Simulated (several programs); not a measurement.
BaLiF3 (Pm-3m): methods side by side

BaLiF3 (Pm-3m) from a database of computed structures, relaxed with r2SCAN in the unnamed code, was computed with several methods. Space group Pm-3m (No. 221), cubic; conventional cell a = 3.981 Å, 12.62 Å³ an atom. Ba has 12 F at 2.82 Å; Li has 6 F at 1.99 Å; F has 2 Li at 1.99 Å and 4 Ba at 2.82 Å. No spin polarisation and no zero-point or thermal motion.

```
Ba Li F
1.0
     3.98108    0.00000    0.00000
     0.00000    3.98108    0.00000
     0.00000    0.00000    3.98108
Ba Li F
1 1 3
Direct
  0.00000 0.00000 0.00000
  0.50000 0.50000 0.50000
  0.00000 0.50000 0.50000
  0.50000 0.50000 0.00000
  0.50000 0.00000 0.50000
```

Gaps and times are for a single point on this cell; volume and bulk modulus come from each method's own relaxation or energy curve at fixed shape. Times are rough, from shared hosts (AMD EPYC 7R13 Processor; AMD EPYC 7R43 64-Core Processor; NVIDIA H100 80GB HBM3), and each method has its own mesh and cell size. Gaps from k meshes are read at a limited set of points (mesh, symmetry points, PBE's band edges), so each method's own least gap may be somewhat smaller. Minimal bases can be far off for gaps. Times of the plane-wave rungs are withheld (a dash), since they come from other jobs, hosts and meshes; the meshes of hybrids and Hartree-Fock don't converge their gaps to the digits shown. GLLB-SC's gap includes the derivative discontinuity. d marks a direct gap, i an indirect one (no mark: not told apart), a dash a value that wasn't computed or didn't pass its checks.

```
                          method              kind  gap (eV)  own volume (Å³/atom)  bulk modulus (GPa)  atoms computed  processor time
                          PBEsol         semilocal         –                 12.40                   –               5               –
light PBE (260 eV, its own mesh)  light plane-wave    6.96 d                     –                   –               5          0.72 s
                             PBE         semilocal    6.74 d                 13.14                  68               5               –
                             LDA         semilocal    6.58 d                 11.75                   –               5               –
                          r2SCAN         semilocal    7.40 d                 12.62                  80               5               –
                  GLLB-SC (GPAW)   model potential     11.80                     –                   –               5               –
                  PBE/SZV (CP2K)       small basis    5.02 d                     –                   –               5               –
                         PBE+SOC         semilocal    6.69 d                     –                   –               5               –
                        DDH-PBE0            hybrid   11.00 d                     –                   –               5               –
                         r2SCANh            hybrid    8.42 d                     –                   –               5               –
                 PBE/DZVP (CP2K)       small basis    6.88 d                     –                   –               5               –
                           HSE06            hybrid    8.75 d                     –                   –               5               –
                            PBE0            hybrid    9.52 d                     –                   –               5               –
```

Against HSE06 (8.75 eV) the nearest gap at the points sampled is that of r2SCANh (-0.33 eV) and the farthest that of PBE/SZV (CP2K) (-3.73 eV). HSE06 is only a yardstick of convenience: for gaps this wide it usually falls short of measured ones, so a larger value can be the better one.

Volumes against r2SCAN's: PBEsol -1.7 %, PBE +4.1 %, LDA -6.9 %.

Only the rows marked +SOC include spin-orbit coupling.
